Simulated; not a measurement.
**C3H9InO: single points with varied inputs**

How do the results and run time of C3H9InO respond when the settings are drawn wide?

Program: an electronic-structure code, Gaussian basis. Level of theory: the settings change from run to run. These are calculated values, not measurements.

**1. The molecule**

An earlier PBE0-D4 in a triple-zeta def2 set relaxation fixed the geometry. In takes a core potential in def2 sets; no spin-orbit term is included.

SMILES `CC[O][InH][CH3]`, 14 atoms, charge 0, spin multiplicity 1.

Atoms are counted from 1 here; the program's logs count them from 0.

Bond lengths: C1–C2 1.517 Å, C1–H6 1.092 Å, C1–H7 1.094 Å, C1–H8 1.095 Å, C2–O3 1.398 Å, C2–H9 1.099 Å, C2–H10 1.103 Å, O3–In4 2.000 Å, In4–C5 2.141 Å, In4–H11 1.708 Å, C5–H12 1.090 Å, C5–H13 1.090 Å, C5–H14 1.092 Å. Angles: C2–C1–H6 110.2°, C2–C1–H7 111.2°, C2–C1–H8 110.8°, H6–C1–H7 108.6°, H6–C1–H8 108.1°, H7–C1–H8 107.8°, C1–C2–O3 112.4°, C1–C2–H9 109.1°, C1–C2–H10 108.9°, O3–C2–H9 108.0°, O3–C2–H10 112.2°, H9–C2–H10 106.0°, C2–O3–In4 123.0°, O3–In4–C5 113.7°, O3–In4–H11 109.8°, C5–In4–H11 136.5°, In4–C5–H12 109.8°, In4–C5–H13 111.1° and more.

As a file:

```
C     0.4379    1.5871   -1.0463
C    -0.6983    0.5969   -1.2145
O    -1.4836    0.4880   -0.0633
In   -0.9643   -0.6385    1.5058
C     0.8256   -1.7719    1.1952
H     0.0480    2.5625   -0.7466
H     0.9997    1.7079   -1.9772
H     1.1372    1.2484   -0.2741
H    -1.3463    0.9293   -2.0376
H    -0.2821   -0.3755   -1.5279
H    -2.1076   -0.4478    2.7599
H     1.0224   -1.8668    0.1270
H     0.7436   -2.7641    1.6395
H     1.6678   -1.2555    1.6601
```

**2. wB97M-V/def2-TZVPP**

Options: multiplicity 3.

Contents of in.yaml:

```yaml
crystal:
  periodic: [false, false, false]
  atoms:
    - {symbol: C, position_ang: [0.437912, 1.587112, -1.046253]}
    - {symbol: C, position_ang: [-0.698293, 0.596886, -1.214491]}
    - {symbol: O, position_ang: [-1.483605, 0.487984, -0.063326]}
    - {symbol: In, position_ang: [-0.964301, -0.638516, 1.505756]}
    - {symbol: C, position_ang: [0.825561, -1.771918, 1.195212]}
    - {symbol: H, position_ang: [0.048035, 2.562541, -0.746607]}
    - {symbol: H, position_ang: [0.999691, 1.707874, -1.977190]}
    - {symbol: H, position_ang: [1.137198, 1.248388, -0.274091]}
    - {symbol: H, position_ang: [-1.346260, 0.929349, -2.037559]}
    - {symbol: H, position_ang: [-0.282114, -0.375455, -1.527943]}
    - {symbol: H, position_ang: [-2.107583, -0.447794, 2.759944]}
    - {symbol: H, position_ang: [1.022381, -1.866807, 0.126999]}
    - {symbol: H, position_ang: [0.743562, -2.764137, 1.639473]}
    - {symbol: H, position_ang: [1.667825, -1.255518, 1.660086]}
basis:
  gaussian: {orbitals: def2-TZVPP}
magnetization: {spin_polarized: true, initial_magnetization: 2}
hamiltonian: {xc: {name: wB97M-V}}
output: {forces: true}
```

On the command line:

```
$ dft run in.yaml --threads 2 --pin off --events-out ev --progress --plain --max-ram 22528MiB --backend cuda --devices 0, --max-vram 18GiB
```

Output (excerpt; [...] marks lines left out):

```text
Functional definition: wB97M-V
  name "wB97M-V"
  cite "Mardirossian & Head-Gordon, J. Chem. Phys. 144, 214110 (2016) doi:10.1063/1.4952647"
  cite "Becke, J. Chem. Phys. 107, 8554 (1997) doi:10.1063/1.475007"
  cite "Vydrov & Van Voorhis, J. Chem. Phys. 133, 244103 (2010) doi:10.1063/1.3521275"
  # Of w^i u^j: cxij and so on, Table III.
[...]
  gx(w, u) = 1 - cx + cx01*u + cx10*w
  gss(w, u) = css00 + css04*u^4 + css10*w + css20*w^2 + css43*w^4*u^3
  gos(w, u) = cos00 + cos10*w + (cos20 + cos21*u)*w^2 + (cos60 + cos61*u)*w^6
[...]
      + integral(e_c_pw_mod_opposite_spin*gos(b97_w_opposite, b97_u_opposite)) + vv10(b, c)
1646 factors; their error is unknown
420 factors; integrals over basis functions are off by at most 8.3e-6 eV
[...]
mean field -10471.80014704 eV, -384.8315573627 hartree, gradient 2.3e-6 eV, S^2 2.009238; 12 other end points of the search recorded, 0 dependent functions left out
[...]
reference -10471.80022100 eV, -384.8315600806 hartree; 29, 27 occupied and 271, 273 virtual orbitals, 1646 factors
Total energy: -10471.80022100 eV, -384.8315600806 hartree
Atom 0 at     0.437912     1.587112    -1.046253 Å, force     0.730016     0.693038     0.872570 eV/Å
Atom 1 at    -0.698293     0.596886    -1.214491 Å, force    -1.103201    -0.621895    -1.141697 eV/Å
Atom 2 at    -1.483605     0.487984    -0.063326 Å, force    -0.071415     2.215145    -3.527734 eV/Å
Atom 3 at    -0.964301    -0.638516     1.505756 Å, force     0.633037    -2.387422     3.780054 eV/Å
Atom 4 at     0.825561    -1.771918     1.195212 Å, force     0.391596     0.277716    -0.213003 eV/Å
Atom 5 at     0.048035     2.562541    -0.746607 Å, force     0.044952    -0.123282    -0.062519 eV/Å
Atom 6 at     0.999691     1.707874    -1.977190 Å, force    -0.358960    -0.243732     0.034267 eV/Å
Atom 7 at     1.137198     1.248388    -0.274091 Å, force    -0.174159     0.044576    -0.116676 eV/Å
Atom 8 at    -1.346260     0.929349    -2.037559 Å, force     0.017059     0.153231     0.292557 eV/Å
Atom 9 at    -0.282114    -0.375455    -1.527943 Å, force    -0.026120     0.004214     0.619621 eV/Å
Atom 10 at    -2.107583    -0.447794     2.759944 Å, force     0.027487     0.160084    -0.358492 eV/Å
Atom 11 at     1.022381    -1.866807     0.126999 Å, force     0.109788    -0.167356     0.065764 eV/Å
Atom 12 at     0.743562    -2.764137     1.639473 Å, force    -0.141672     0.119446    -0.131478 eV/Å
Atom 13 at     1.667825    -1.255518     1.660086 Å, force    -0.078409    -0.123764    -0.113233 eV/Å
Dipole moment:     0.387396     0.533595    -1.128962 e Å
```

Wall time 27 s (1 × H100 (card shared with other runs) with 2 threads of AMD EPYC 7R13, shared host); peak host memory 1.2 GiB.

Largest force 4.515 eV/Å, dipole 6.28 D, ⟨S²⟩ 2.009.

**3. r2SCAN50/def2-TZVP**

This run has unrestricted orbitals, a point charge of 2.00 e beside it, D3(BJ) with three-body dispersion, the search for lower states set to light.

Edit in.yaml of step 2 so:

```diff
@@ -18,5 +18,5 @@
 basis:
-  gaussian: {orbitals: def2-TZVPP}
-magnetization: {spin_polarized: true, initial_magnetization: 2}
-hamiltonian: {xc: {name: wB97M-V}}
-output: {forces: true}
+  gaussian: {orbitals: def2-TZVP, point_charges: [{charge: 2.00, position_ang: [5.569, -0.975, 0.006]}]}
+magnetization: {spin_polarized: true, initial_magnetization: 0}
+hamiltonian: {xc: {name: r2SCAN50}, dispersion: d3bjatm}
+scf: {lower_state_search: light}
```

On the command line:

```
$ dft run in.yaml --threads 2 --pin off --events-out ev --progress --plain --max-ram 22528MiB --backend cpu
```

Output (excerpt; [...] marks lines left out):

```text
Functional definition: r2SCAN50
  name "r2SCAN50"
  cite "Bursch, Neugebauer, Ehlert & Grimme, J. Chem. Phys. 156, 134105 (2022) doi:10.1063/5.0086040"
  cite "Furness, Kaplan, Ning, Perdew & Sun, J. Phys. Chem. Lett. 11, 8208 (2020) doi:10.1021/acs.jpclett.0c02405"
  cite "Furness, Kaplan, Ning, Perdew & Sun, J. Phys. Chem. Lett. 11, 9248 (2020) doi:10.1021/acs.jpclett.0c03077"
  parent r2scan
[...]
1761 factors; their error is unknown
[...]
mean field -10476.81034144 eV, -385.0156786108 hartree, gradient 4.9e-5 eV, S^2 0.000000; 0 other end points of the search recorded, 0 dependent functions left out
reference -10476.81035264 eV, -385.0156790224 hartree; 28, 28 occupied and 200, 200 virtual orbitals, 1761 factors
Total energy: -10476.91318238 eV, -385.0194579457 hartree
```

Wall time 14 s (2 threads of AMD EPYC 7R13, shared host); peak memory 1 GiB.

⟨S²⟩ 0.000.

**4. LC-wPBE/STO-3G**

Options: a grid of angular degree 47.

Edit in.yaml of step 3 so:

```diff
@@ -18,5 +18,3 @@
 basis:
-  gaussian: {orbitals: def2-TZVP, point_charges: [{charge: 2.00, position_ang: [5.569, -0.975, 0.006]}]}
-magnetization: {spin_polarized: true, initial_magnetization: 0}
-hamiltonian: {xc: {name: r2SCAN50}, dispersion: d3bjatm}
-scf: {lower_state_search: light}
+  gaussian: {orbitals: STO-3G, final_grid: {core_spheres: 20, valence_spheres: 16, degree: 47}}
+hamiltonian: {xc: {name: LC-wPBE}}
```

Launched as before.

Output (excerpt; [...] marks lines left out):

```text
Functional definition: LC-wPBE
  name "LC-wPBE"
  cite "Vydrov & Scuseria, J. Chem. Phys. 125, 234109 (2006) doi:10.1063/1.2409292"
  cite "Heyd & Scuseria, J. Chem. Phys. 120, 7274 (2004) doi:10.1063/1.1668634"
  cite "Ernzerhof & Perdew, J. Chem. Phys. 109, 3313 (1998) doi:10.1063/1.476928"
  cite "Perdew, Burke & Ernzerhof, Phys. Rev. Lett. 77, 3865 (1996) doi:10.1103/PhysRevLett.77.3865"
  parent pbe
[...]
782 factors; integrals over basis functions are off by at most 6.3e-5 eV
257 factors; integrals over basis functions are off by at most 7.3e-6 eV
[...]
mean field -159912.78021055 eV, -5876.6862799622 hartree, gradient 4.0e-5 eV, S^2 0.000000; 0 other end points of the search recorded, 0 dependent functions left out
reference -159912.78021055 eV, -5876.6862799624 hartree; 42, 42 occupied and 14, 14 virtual orbitals, 782 factors
Total energy: -159912.78021055 eV, -5876.6862799624 hartree
```

Wall time 2.1 s (2 threads of AMD EPYC 7R13, shared host).

**5. SVWN5/def2-mTZVPP**

Options: charge -1, multiplicity 2.

Edit in.yaml of step 4 so:

```diff
@@ -18,3 +18,6 @@
 basis:
-  gaussian: {orbitals: STO-3G, final_grid: {core_spheres: 20, valence_spheres: 16, degree: 47}}
-hamiltonian: {xc: {name: LC-wPBE}}
+  gaussian: {orbitals: def2-mTZVPP}
+total_charge: -1
+magnetization: {spin_polarized: true, initial_magnetization: 1}
+hamiltonian: {xc: {name: SVWN5}}
+output: {forces: true}
```

Launched as before.

Output (excerpt; [...] marks lines left out):

```text
Functional definition: SVWN5
  name "SVWN5"
  cite "Dirac, Proc. Camb. Phil. Soc. 26, 376 (1930) doi:10.1017/S0305004100016108"
  cite "Slater, Phys. Rev. 81, 385 (1951) doi:10.1103/PhysRev.81.385"
  cite "Vosko, Wilk & Nusair, Can. J. Phys. 58, 1200 (1980) doi:10.1139/p80-159"
[...]
1589 factors; their error is unknown
[...]
mean field -10426.16846316 eV, -383.1546239102 hartree, gradient 1.2e-5 eV, S^2 0.751027; 3 other end points of the search recorded, 0 dependent functions left out
[...]
reference -10426.16852065 eV, -383.1546260231 hartree; 29, 28 occupied and 133, 134 virtual orbitals, 1589 factors
Total energy: -10426.16852065 eV, -383.1546260231 hartree
Atom 0 at     0.437912     1.587112    -1.046253 Å, force    -0.225134    -0.320505    -0.174348 eV/Å
Atom 1 at    -0.698293     0.596886    -1.214491 Å, force    -0.213997     0.197773     1.208223 eV/Å
[...]
Atom 4 at     0.825561    -1.771918     1.195212 Å, force     0.237721     0.174167     0.135305 eV/Å
Atom 5 at     0.048035     2.562541    -0.746607 Å, force    -0.160303     0.292246     0.152232 eV/Å
Atom 6 at     0.999691     1.707874    -1.977190 Å, force     0.219586     0.060523    -0.371288 eV/Å
Atom 7 at     1.137198     1.248388    -0.274091 Å, force     0.101220    -0.123725     0.306429 eV/Å
Atom 8 at    -1.346260     0.929349    -2.037559 Å, force    -0.250180     0.173804    -0.395906 eV/Å
Atom 9 at    -0.282114    -0.375455    -1.527943 Å, force     0.190505    -0.430362    -0.118864 eV/Å
Atom 10 at    -2.107583    -0.447794     2.759944 Å, force     0.001881     0.007815     0.005239 eV/Å
Atom 11 at     1.022381    -1.866807     0.126999 Å, force     0.022240    -0.073900    -0.351808 eV/Å
Atom 12 at     0.743562    -2.764137     1.639473 Å, force    -0.105334    -0.286688     0.056691 eV/Å
Atom 13 at     1.667825    -1.255518     1.660086 Å, force     0.198720     0.096486     0.060417 eV/Å
Dipole moment:     0.551549     0.042653    -0.430294 e Å
```

Run time: 4 s. Hardware: 2 threads of AMD EPYC 7R13, shared host.

Largest force 1.574 eV/Å, ⟨S²⟩ 0.751.

**6. B3LYP/ANO-RCC-VTZP**

Set apart from the defaults: charge -1, multiplicity 2, a point charge of 0.50 e beside it, relativity set to none.

Edit in.yaml of step 5 so:

```diff
@@ -18,6 +18,5 @@
 basis:
-  gaussian: {orbitals: def2-mTZVPP}
+  gaussian: {orbitals: ANO-RCC-VTZP, point_charges: [{charge: 0.50, position_ang: [5.355, 0.805, -0.851]}]}
 total_charge: -1
 magnetization: {spin_polarized: true, initial_magnetization: 1}
-hamiltonian: {xc: {name: SVWN5}}
-output: {forces: true}
+hamiltonian: {xc: {name: B3LYP}, pseudopotentials: {relativity: none}}
```

On the command line:

```
$ dft run in.yaml --threads 2 --pin off --events-out ev --progress --plain --max-ram 22528MiB --backend cuda --devices 0, --max-vram 18GiB
```

Output (excerpt; [...] marks lines left out):

```text
Functional definition: B3LYP
  name "B3LYP"
  cite "Stephens, Devlin, Chabalowski & Frisch, J. Phys. Chem. 98, 11623 (1994) doi:10.1021/j100096a001"
  cite "Becke, Phys. Rev. A 38, 3098 (1988) doi:10.1103/PhysRevA.38.3098"
  cite "Lee, Yang & Parr, Phys. Rev. B 37, 785 (1988) doi:10.1103/PhysRevB.37.785"
  cite "Vosko, Wilk & Nusair, Can. J. Phys. 58, 1200 (1980) doi:10.1139/p80-159"
[...]
2123 factors; their error is unknown
[...]
mean field -157462.60956196 eV, -5786.6441694118 hartree, gradient 2.4e-5 eV, S^2 0.750728; 7 other end points of the search recorded, 0 dependent functions left out
reference -157462.60988122 eV, -5786.6441811445 hartree; 43, 42 occupied and 271, 272 virtual orbitals, 2123 factors
WARN: the results are in doubt because the basis set is contracted for relativity, which is off
Total energy: -157462.60988122 eV, -5786.6441811445 hartree
In doubt: the basis set is contracted for relativity, which is off
```

Run time: 10 s. Hardware: 1 × H100 (card shared with other runs) with 2 threads of AMD EPYC 7R13, shared host; peak host memory 1.1 GiB.

⟨S²⟩ 0.751. The log holds a warning on this run.

(Part 1 of 2 ends here.)
